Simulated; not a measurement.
# AlGe+ (singlet): one geometry, many settings at distance Ge1–Al2 = 3.391 Å

What do other methods and options give for AlGe+ (singlet) at this geometry, and how long do they take?

Method: the settings change from run to run; program: unnamed code, Gaussian basis.

17 further runs of the same task are left out: 15 that didn't finish, 2 set aside as unsound or not needed.

### Step 1. The geometry

The geometry derives from a PBE0/def2-TZVP stationary point (not a proven minimum). One bond is set to the value named and the two fragments are kept rigid. No spin-orbit coupling is included. The filled d shell of Ge may be among the frozen orbitals whatever the setting's name suggests; the logs give the count.

2 atoms, charge 1, spin multiplicity 1.

Atoms are counted from 1 here; the program's logs count them from 0.

No contacts short enough for the rule that draws bonds.

### Step 2. CCSDT(Q)/cc-pVDZ

in.yaml

```yaml
crystal:
  periodic: [false, false, false]
  atoms:
    - {symbol: Ge, position_ang: [0.000000, 0.000000, 0.000000]}
    - {symbol: Al, position_ang: [0.000000, 0.000000, 3.391000]}
basis:
  gaussian: {orbitals: cc-pVDZ}
total_charge: 1
magnetization: {spin_polarized: false}
hamiltonian: {xc: {name: PBE}}
correlation: {method: ccsdt_q, electrons: outside_noble_gas}
scf: {lower_state_search: off}
```

Run with:

```console
$ dft run in.yaml --threads 1 --pin off --events-out ev --progress --plain --max-ram 2393MiB
```

Standard output:

```text
Functional definition: PBE
  name "PBE"
  cite "Perdew, Burke & Ernzerhof, Phys. Rev. Lett. 77, 3865 (1996) doi:10.1103/PhysRevLett.77.3865"
  parent pbe
  parameter kappa = 0.804
  parameter beta = 0.06672455060314922
  exchange = pbe_x(kappa = kappa, mu = beta*pi^2/3)
  correlation = pbe_c(beta = beta)
these checks for a lower state are left out or cut short: stability, starts, cluster_reference, orbital_swaps, neighbouring_geometries, increment
846 factors; integrals over basis functions are off by at most 2.6e-7 eV
mean field evaluation 1: about -63091.6465 eV, gradient 8.4e0 eV
mean field evaluation 2: about -63091.6456 eV, gradient 8.4e0 eV
mean field evaluation 4: about -63089.7475 eV, gradient 1.1e1 eV
mean field evaluation 8: about -63092.1319 eV, gradient 2.2e0 eV
mean field evaluation 16: about -63092.1760 eV, gradient 1.2e-4 eV
mean field -63092.17598744 eV, -2318.5947021256 hartree, gradient 6.3e-6 eV, S^2 0.000000; 0 other end points of the search recorded, 0 dependent functions left out
19 core orbitals not correlated: weight in the atoms' cores, before any rotation towards them, 1.000 or more for the frozen orbitals, at most 0.000 for the correlated occupied ones
reference -63046.71314182 eV, -2316.9239733648 hartree; 3, 3 occupied and 23, 23 virtual orbitals, 846 factors
second order -2.36316918 eV of doubles, -0.18013694 eV of singles
cycle   1  -3.08022194 eV  change   -5.4e-1 eV  update   9.1e-2
cycle   2  -3.40216294 eV  change   -3.2e-1 eV  update   4.6e-2
cycle   3  -3.49592061 eV  change   -9.4e-2 eV  update   2.5e-2
cycle   4  -3.50720120 eV  change   -1.1e-2 eV  update   1.4e-2
cycle   5  -3.51599953 eV  change   -8.8e-3 eV  update   9.3e-3
cycle   6  -3.51806998 eV  change   -2.1e-3 eV  update   6.2e-3
cycle   7  -3.51992100 eV  change   -1.9e-3 eV  update   3.6e-3
cycle   8  -3.52298304 eV  change   -3.1e-3 eV  update   2.2e-3
cycle   9  -3.52368160 eV  change   -7.0e-4 eV  update   1.4e-3
cycle  10  -3.52246810 eV  change    1.2e-3 eV  update   9.0e-4
cycle  11  -3.52314843 eV  change   -6.8e-4 eV  update   5.0e-4
cycle  12  -3.52339249 eV  change   -2.4e-4 eV  update   2.6e-4
cycle  13  -3.52346626 eV  change   -7.4e-5 eV  update   1.0e-4
cycle  14  -3.52345902 eV  change    7.2e-6 eV  update   4.6e-5
cycle  15  -3.52340715 eV  change    5.2e-5 eV  update   2.1e-5
cycle  16  -3.52339269 eV  change    1.4e-5 eV  update   8.5e-6
cycle  17  -3.52339345 eV  change   -7.6e-7 eV  update   4.0e-6
cycle  18  -3.52339691 eV  change   -3.5e-6 eV  update   2.0e-6
cycle  19  -3.52339992 eV  change   -3.0e-6 eV  update   1.1e-6
cycle  20  -3.52340084 eV  change   -9.2e-7 eV  update   5.6e-7
cycle  21  -3.52340076 eV  change    7.4e-8 eV  update   3.4e-7
perturbative correction -0.01025076 eV, -0.0003767085 hartree
Total energy: -63050.24679334 eV, -2317.0538326631 hartree
Checks for a lower state left out: stability, starts, cluster_reference, orbital_swaps, neighbouring_geometries, increment
```

It took 1.8 s on 1 thread of Arm Neoverse V1, shared host.

From the report: correlation -3.5337 eV; T1 0.026; largest double amplitude 0.16. The orbitals are Kohn-Sham ones, so correlation energy and T1 don't compare with those on Hartree-Fock orbitals.

### Step 3. HF/cc-pVDZ

in.yaml

```yaml
crystal:
  periodic: [false, false, false]
  atoms:
    - {symbol: Ge, position_ang: [0.000000, 0.000000, 0.000000]}
    - {symbol: Al, position_ang: [0.000000, 0.000000, 3.391000]}
basis:
  gaussian: {orbitals: cc-pVDZ}
total_charge: 1
magnetization: {spin_polarized: true, initial_magnetization: 0}
hamiltonian: {xc: hf, pseudopotentials: {relativity: none}}
scf: {lower_state_search: light}
output: {orbitals: {seedname: orbitals}}
```

Same command.

Standard output:

```text
Functional definition: HF
  name "HF"
  cite "Fock, Z. Phys. 61, 126 (1930) doi:10.1007/BF01340294"
  parent pbe
  exchange = exact_x
  correlation = 0
511 factors; integrals over basis functions are off by at most 7.5e-4 eV
mean field evaluation 1: about -63047.1342 eV, gradient 3.1e0 eV
mean field evaluation 2: about -63047.1417 eV, gradient 3.1e0 eV
mean field evaluation 4: about -63047.2591 eV, gradient 2.9e-1 eV
mean field evaluation 8: about -63047.2607 eV, gradient 1.5e-5 eV
mean field evaluation 16: about -63047.9030 eV, gradient 2.1e-1 eV
mean field evaluation 32: about -63047.9605 eV, gradient 2.1e-3 eV
mean field evaluation 64: about -63047.1342 eV, gradient 3.1e0 eV
mean field evaluation 96: about -63047.9245 eV, gradient 7.6e-2 eV
mean field evaluation 128: about -63047.1671 eV, gradient 1.1e0 eV
mean field evaluation 160: about -63046.9916 eV, gradient 2.7e0 eV
mean field evaluation 192: about -63044.8143 eV, gradient 6.1e0 eV
mean field evaluation 224: about -63047.1759 eV, gradient 2.0e0 eV
mean field evaluation 256: about -63047.1342 eV, gradient 3.1e0 eV
mean field evaluation 288: about -63047.8379 eV, gradient 2.5e0 eV
mean field -63047.96046086 eV, -2316.9698114940 hartree, gradient 4.3e-6 eV, S^2 1.064279; 10 other end points of the search recorded, 0 dependent functions left out
reference -63047.96046086 eV, -2316.9698114940 hartree; 22, 22 occupied and 23, 23 virtual orbitals, 511 factors
Total energy: -63047.96046086 eV, -2316.9698114940 hartree
```

Run time: 3.5 s. Hardware: 1 thread of Arm Neoverse V1, shared host.

From the report: ⟨S²⟩ of the determinant 1.064 (pure singlet: 0.00). The determinant is far from a pure spin state, so its energy mixes those of several spin states (harmless only where they are near-degenerate, as at dissociation).

### Step 4. HF/cc-pVDZ

in.yaml

```yaml
crystal:
  periodic: [false, false, false]
  atoms:
    - {symbol: Ge, position_ang: [0.000000, 0.000000, 0.000000]}
    - {symbol: Al, position_ang: [0.000000, 0.000000, 3.391000]}
basis:
  gaussian: {orbitals: cc-pVDZ}
total_charge: 1
magnetization: {spin_polarized: false}
hamiltonian: {xc: hf}
scf: {lower_state_search: off}
output: {orbitals: {seedname: orbitals}}
```

Launched as before.

Standard output:

```text
Functional definition: HF
  name "HF"
  cite "Fock, Z. Phys. 61, 126 (1930) doi:10.1007/BF01340294"
  parent pbe
  exchange = exact_x
  correlation = 0
these checks for a lower state are left out or cut short: stability, starts, cluster_reference, orbital_swaps, neighbouring_geometries, increment
511 factors; integrals over basis functions are off by at most 7.5e-4 eV
mean field evaluation 1: about -63047.1342 eV, gradient 4.4e0 eV
mean field evaluation 2: about -63047.1417 eV, gradient 4.4e0 eV
mean field evaluation 4: about -63047.2591 eV, gradient 4.1e-1 eV
mean field evaluation 8: about -63047.2607 eV, gradient 1.0e-4 eV
mean field -63047.26072339 eV, -2316.9440966162 hartree, gradient 1.2e-6 eV, S^2 0.000000; 0 other end points of the search recorded, 0 dependent functions left out
reference -63047.26072339 eV, -2316.9440966162 hartree; 22, 22 occupied and 23, 23 virtual orbitals, 511 factors
Total energy: -63047.26072339 eV, -2316.9440966162 hartree
Checks for a lower state left out: stability, starts, cluster_reference, orbital_swaps, neighbouring_geometries, increment
```

Run time: 0.42 s. Hardware: 1 thread of Arm Neoverse V1, shared host.

### Step 5. CCSD on RHF/STO-3G

in.yaml

```yaml
crystal:
  periodic: [false, false, false]
  atoms:
    - {symbol: Ge, position_ang: [0.000000, 0.000000, 0.000000]}
    - {symbol: Al, position_ang: [0.000000, 0.000000, 3.391000]}
basis:
  gaussian: {orbitals: STO-3G}
total_charge: 1
magnetization: {spin_polarized: false}
hamiltonian: {pseudopotentials: {relativity: none}}
correlation: {method: ccsd, electrons: outside_noble_gas}
output: {forces: true}
```

Launched as before.

Standard output:

```text
Functional definition: HF
  name "HF"
  cite "Fock, Z. Phys. 61, 126 (1930) doi:10.1007/BF01340294"
  parent pbe
  exchange = exact_x
  correlation = 0
259 factors; integrals over basis functions are off by at most 9.1e-5 eV
mean field evaluation 1: about -62327.0366 eV, gradient 4.3e0 eV
mean field evaluation 2: about -62327.0407 eV, gradient 4.3e0 eV
mean field evaluation 4: about -62327.1931 eV, gradient 1.5e-1 eV
mean field evaluation 8: about -62327.1931 eV, gradient 4.9e-6 eV
mean field evaluation 16: about -62327.1020 eV, gradient 1.0e0 eV
mean field evaluation 32: about -62325.9604 eV, gradient 1.4e-2 eV
mean field -62327.19314012 eV, -2290.4821010104 hartree, gradient 4.9e-6 eV, S^2 0.000000; 3 other end points of the search recorded, 0 dependent functions left out; unrestricted orbitals would lower it
determinant -62327.19314012 eV, -2290.4821010104 hartree, with singles and doubles -62329.06217595 eV, -2290.5507868104 hartree
determinant -62325.96042777 eV, -2290.4367996671 hartree, with singles and doubles -62327.71278024 eV, -2290.5011974327 hartree
19 core orbitals not correlated: weight in the atoms' cores, before any rotation towards them, 0.999 or more for the frozen orbitals, at most 0.001 for the correlated occupied ones
reference -62327.19314012 eV, -2290.4821010104 hartree; 3, 3 occupied and 5, 5 virtual orbitals, 259 factors
second order -1.09880677 eV of doubles, -0.00000000 eV of singles
cycle   1  -1.86838142 eV  change    6.5e-4 eV  update   2.2e-3
cycle   2  -1.86812929 eV  change    2.5e-4 eV  update   1.5e-3
cycle   3  -1.86805724 eV  change    7.2e-5 eV  update   1.2e-3
cycle   4  -1.86905462 eV  change   -1.0e-3 eV  update   8.0e-4
cycle   5  -1.87006193 eV  change   -1.0e-3 eV  update   3.4e-4
cycle   6  -1.87034989 eV  change   -2.9e-4 eV  update   1.2e-4
cycle   7  -1.87037743 eV  change   -2.8e-5 eV  update   3.9e-5
cycle   8  -1.87035025 eV  change    2.7e-5 eV  update   2.5e-5
cycle   9  -1.87035838 eV  change   -8.1e-6 eV  update   1.3e-5
cycle  10  -1.87036343 eV  change   -5.1e-6 eV  update   2.4e-6
cycle  11  -1.87036467 eV  change   -1.2e-6 eV  update   1.1e-6
cycle  12  -1.87036462 eV  change    5.0e-8 eV  update   5.0e-7
the calculation of the forces begins
Total energy: -62329.06350474 eV, -2290.5508356426 hartree
Atom 0 at     0.000000     0.000000     0.000000 Å, force    -0.000000     0.000000     1.485239 eV/Å
Atom 1 at     0.000000     0.000000     3.391000 Å, force     0.000000    -0.000000    -1.485239 eV/Å
Dipole moment:    -0.000000    -0.000000     1.662561 e Å
```

It took 0.39 s on 1 thread of Arm Neoverse V1, shared host.

From the report: correlation -1.8704 eV; T1 0.005; largest double amplitude 0.17.

### Step 6. BCCD(T) on RHF/STO-3G

in.yaml

```yaml
crystal:
  periodic: [false, false, false]
  atoms:
    - {symbol: Ge, position_ang: [0.000000, 0.000000, 0.000000]}
    - {symbol: Al, position_ang: [0.000000, 0.000000, 3.391000]}
basis:
  gaussian: {orbitals: STO-3G, fitting: {mean_field: def2-universal-jkfit}, point_charges: [{charge: -0.50, position_ang: [4.839, -0.651, -0.577]}]}
total_charge: 1
magnetization: {spin_polarized: false}
correlation: {method: bccd_t, electrons: outside_noble_gas}
accuracy: high
output: {forces: true}
```

Same command.

Standard output:

```text
Functional definition: HF
  name "HF"
  cite "Fock, Z. Phys. 61, 126 (1930) doi:10.1007/BF01340294"
  parent pbe
  exchange = exact_x
  correlation = 0
394 factors; integrals over basis functions are off by at most 1.6e-2 eV
mean field evaluation 1: about -62328.3187 eV, gradient 4.3e0 eV
mean field evaluation 2: about -62328.4676 eV, gradient 8.2e-1 eV
mean field evaluation 4: about -62328.4747 eV, gradient 7.6e-4 eV
mean field evaluation 8: about -62328.4675 eV, gradient 8.2e-1 eV
mean field evaluation 16: about -62327.8018 eV, gradient 2.1e0 eV
mean field evaluation 32: about -62327.0644 eV, gradient 3.1e-2 eV
mean field evaluation 64: about -62327.0643 eV, gradient 5.9e-4 eV
mean field -62328.47467554 eV, -2290.5291965685 hartree, gradient 1.8e-8 eV, S^2 0.000000; 8 other end points of the search recorded, 0 dependent functions left out; unrestricted orbitals would lower it
determinant -62328.47467554 eV, -2290.5291965685 hartree, with singles and doubles -62330.33966995 eV, -2290.5977338491 hartree
determinant -62327.18699024 eV, -2290.4818750065 hartree, with singles and doubles -62328.93731846 eV, -2290.5461983824 hartree
determinant -62327.06434029 eV, -2290.4773677039 hartree, with singles and doubles -62328.78672426 eV, -2290.5406641475 hartree
19 core orbitals not correlated: weight in the atoms' cores, before any rotation towards them, 0.999 or more for the frozen orbitals, at most 0.001 for the correlated occupied ones
reference -62328.47467554 eV, -2290.5291965685 hartree; 3, 3 occupied and 5, 5 virtual orbitals, 394 factors
second order -1.10413120 eV of doubles, -0.00000000 eV of singles
cycle   1  -1.86553725 eV  change   -5.4e-4 eV  update   2.7e-3
cycle   2  -1.86516725 eV  change    3.7e-4 eV  update   1.7e-3
cycle   3  -1.86523478 eV  change   -6.8e-5 eV  update   1.3e-3
cycle   4  -1.86598061 eV  change   -7.5e-4 eV  update   9.0e-4
cycle   5  -1.86718078 eV  change   -1.2e-3 eV  update   4.7e-4
cycle   6  -1.86745417 eV  change   -2.7e-4 eV  update   1.9e-4
cycle   7  -1.86747379 eV  change   -2.0e-5 eV  update   1.4e-4
cycle   8  -1.86743602 eV  change    3.8e-5 eV  update   1.1e-4
cycle   9  -1.86741990 eV  change    1.6e-5 eV  update   7.9e-5
cycle  10  -1.86743101 eV  change   -1.1e-5 eV  update   3.1e-5
cycle  11  -1.86743940 eV  change   -8.4e-6 eV  update   2.2e-5
cycle  12  -1.86743311 eV  change    6.3e-6 eV  update   1.2e-5
cycle  13  -1.86742529 eV  change    7.8e-6 eV  update   4.3e-6
cycle  14  -1.86742460 eV  change    6.9e-7 eV  update   1.9e-6
cycle  15  -1.86742516 eV  change   -5.6e-7 eV  update   1.4e-6
cycle  16  -1.86742511 eV  change    4.9e-8 eV  update   1.1e-6
cycle  17  -1.86742468 eV  change    4.3e-7 eV  update   8.5e-7
cycle  18  -1.86742385 eV  change    8.3e-7 eV  update   7.4e-7
cycle  19  -1.86742367 eV  change    1.8e-7 eV  update   5.4e-7
cycle  20  -1.86742384 eV  change   -1.7e-7 eV  update   4.1e-7
cycle  21  -1.86742430 eV  change   -4.6e-7 eV  update   2.8e-7
cycle  22  -1.86742421 eV  change    8.1e-8 eV  update   1.4e-7
cycle  23  -1.86742433 eV  change   -1.2e-7 eV  update   1.1e-7
cycle  24  -1.86742440 eV  change   -7.3e-8 eV  update   6.8e-8
cycle  25  -1.86742440 eV  change    2.3e-9 eV  update   4.8e-8
cycle  26  -1.86742435 eV  change    5.5e-8 eV  update   2.7e-8
cycle  27  -1.86742376 eV  change    5.9e-7 eV  update   3.6e-7
cycle  28  -1.86742318 eV  change    5.8e-7 eV  update   2.9e-7
cycle  29  -1.86742290 eV  change    2.8e-7 eV  update   1.9e-7
cycle  30  -1.86742264 eV  change    2.7e-7 eV  update   1.3e-7
cycle  31  -1.86742261 eV  change    2.2e-8 eV  update   6.7e-8
cycle  32  -1.86742270 eV  change   -8.3e-8 eV  update   3.8e-8
cycle  33  -1.86742273 eV  change   -3.2e-8 eV  update   2.3e-8
cycle  34  -1.86742272 eV  change    4.5e-9 eV  update   1.3e-8
cycle  35  -1.86742272 eV  change    5.0e-9 eV  update   7.9e-9
cycle  36  -1.86742272 eV  change   -1.4e-9 eV  update   6.1e-9
cycle  37  -1.86742272 eV  change   -2.0e-9 eV  update   5.0e-9
cycle  38  -1.86742272 eV  change   2.2e-10 eV  update   3.9e-9
cycle  39  -1.86742272 eV  change    2.3e-9 eV  update   2.0e-9
cycle  40  -1.86742272 eV  change  -7.3e-10 eV  update  9.3e-10
cycle  41  -1.86742272 eV  change  -1.1e-10 eV  update  5.2e-10
perturbative correction -0.00558846 eV, -0.0002053720 hartree
the calculation of the forces begins
Total energy: -62330.34768671 eV, -2290.5980284597 hartree
Atom 0 at     0.000000     0.000000     0.000000 Å, force     0.084536    -0.011373     1.574608 eV/Å
Atom 1 at     0.000000     0.000000     3.391000 Å, force     0.115160    -0.015493    -1.679120 eV/Å
Dipole moment:     0.053556    -0.007205     1.589810 e Å
```

Run time: 0.72 s. Hardware: 1 thread of Arm Neoverse V1, shared host.

From the report: correlation -1.8730 eV; largest double amplitude 0.17.

### Step 7. HF/6-31G

in.yaml

```yaml
crystal:
  periodic: [false, false, false]
  atoms:
    - {symbol: Ge, position_ang: [0.000000, 0.000000, 0.000000]}
    - {symbol: Al, position_ang: [0.000000, 0.000000, 3.391000]}
basis:
  gaussian: {orbitals: 6-31G}
total_charge: 1
magnetization: {spin_polarized: true, initial_magnetization: 0}
hamiltonian: {xc: hf}
output: {orbitals: {seedname: orbitals}}
```

Launched as before.

Standard output:

```text
Functional definition: HF
  name "HF"
  cite "Fock, Z. Phys. 61, 126 (1930) doi:10.1007/BF01340294"
  parent pbe
  exchange = exact_x
  correlation = 0
388 factors; integrals over basis functions are off by at most 5.2e-4 eV
mean field evaluation 1: about -63038.4147 eV, gradient 4.0e0 eV
mean field evaluation 2: about -63038.4145 eV, gradient 4.0e0 eV
mean field evaluation 4: about -63038.4942 eV, gradient 3.8e-1 eV
mean field evaluation 8: about -63038.4961 eV, gradient 1.3e-4 eV
mean field evaluation 16: about -63039.0053 eV, gradient 1.3e-1 eV
mean field evaluation 32: about -63039.0848 eV, gradient 3.2e-6 eV
mean field evaluation 64: about -63039.0265 eV, gradient 2.1e-1 eV
mean field evaluation 96: about -63039.0770 eV, gradient 2.4e-1 eV
mean field evaluation 128: about -63036.2188 eV, gradient 4.6e0 eV
mean field evaluation 160: about -63035.9605 eV, gradient 6.3e0 eV
mean field evaluation 192: about -63036.3857 eV, gradient 6.8e0 eV
mean field evaluation 224: about -63039.0656 eV, gradient 5.0e-1 eV
mean field evaluation 256: about -63039.0839 eV, gradient 1.2e-2 eV
mean field -63039.08479873 eV, -2316.6436369269 hartree, gradient 1.7e-6 eV, S^2 1.049098; 10 other end points of the search recorded, 0 dependent functions left out
reference -63039.08479873 eV, -2316.6436369269 hartree; 22, 22 occupied and 20, 20 virtual orbitals, 388 factors
Total energy: -63039.08479873 eV, -2316.6436369269 hartree
```

Wall time 2.6 s (1 thread of Arm Neoverse V1, shared host).

From the report: ⟨S²⟩ of the determinant 1.049 (pure singlet: 0.00). The determinant is far from a pure spin state, so its energy mixes those of several spin states (harmless only where they are near-degenerate, as at dissociation).

### Step 8. CASSCF(4,4)/cc-pVDZ

in.yaml

```yaml
crystal:
  periodic: [false, false, false]
  atoms:
    - {symbol: Ge, position_ang: [0.000000, 0.000000, 0.000000]}
    - {symbol: Al, position_ang: [0.000000, 0.000000, 3.391000]}
basis:
  gaussian: {orbitals: cc-pVDZ}
total_charge: 1
correlation: {active_space: {window: {electrons: 4, orbitals: 4}}}
scf: {lower_state_search: full}
```

Launched as before.

Standard output:

```text
Functional definition: HF
  name "HF"
  cite "Fock, Z. Phys. 61, 126 (1930) doi:10.1007/BF01340294"
  parent pbe
  exchange = exact_x
  correlation = 0
511 factors; integrals over basis functions are off by at most 7.5e-4 eV
mean field evaluation 1: about -63047.1342 eV, gradient 4.4e0 eV
mean field evaluation 2: about -63047.1417 eV, gradient 4.4e0 eV
mean field evaluation 4: about -63047.2591 eV, gradient 4.1e-1 eV
mean field evaluation 8: about -63047.2607 eV, gradient 1.0e-4 eV
mean field evaluation 16: about -63047.2579 eV, gradient 3.7e-1 eV
mean field evaluation 32: about -63047.2596 eV, gradient 1.8e-1 eV
mean field -63047.26072339 eV, -2316.9440966162 hartree, gradient 1.2e-6 eV, S^2 0.000000; 6 other end points of the search recorded, 0 dependent functions left out
reference -63047.26072339 eV, -2316.9440966162 hartree; 22, 22 occupied and 23, 23 virtual orbitals, 511 factors
state -63048.10649590 eV, -2316.9751781828 hartree
2 active orbitals were swapped for others, from the solution at -63047.98374533 eV, -2316.9706671826 hartree to that at -63048.10649590 eV, -2316.9751781828 hartree; typed "places" are swapped only where nearly empty or full, and so, without "given_window_search", are "orbital_numbers", "shells" and a window whose orbitals a file names under [Active]
Total energy: -63048.10649590 eV, -2316.9751781828 hartree
```

It took 8 s on 1 thread of Arm Neoverse V1, shared host.

From the report: 36 determinants; active occupations 1.95, 1.93, 0.07, 0.05.

[end of part 1 of 2]
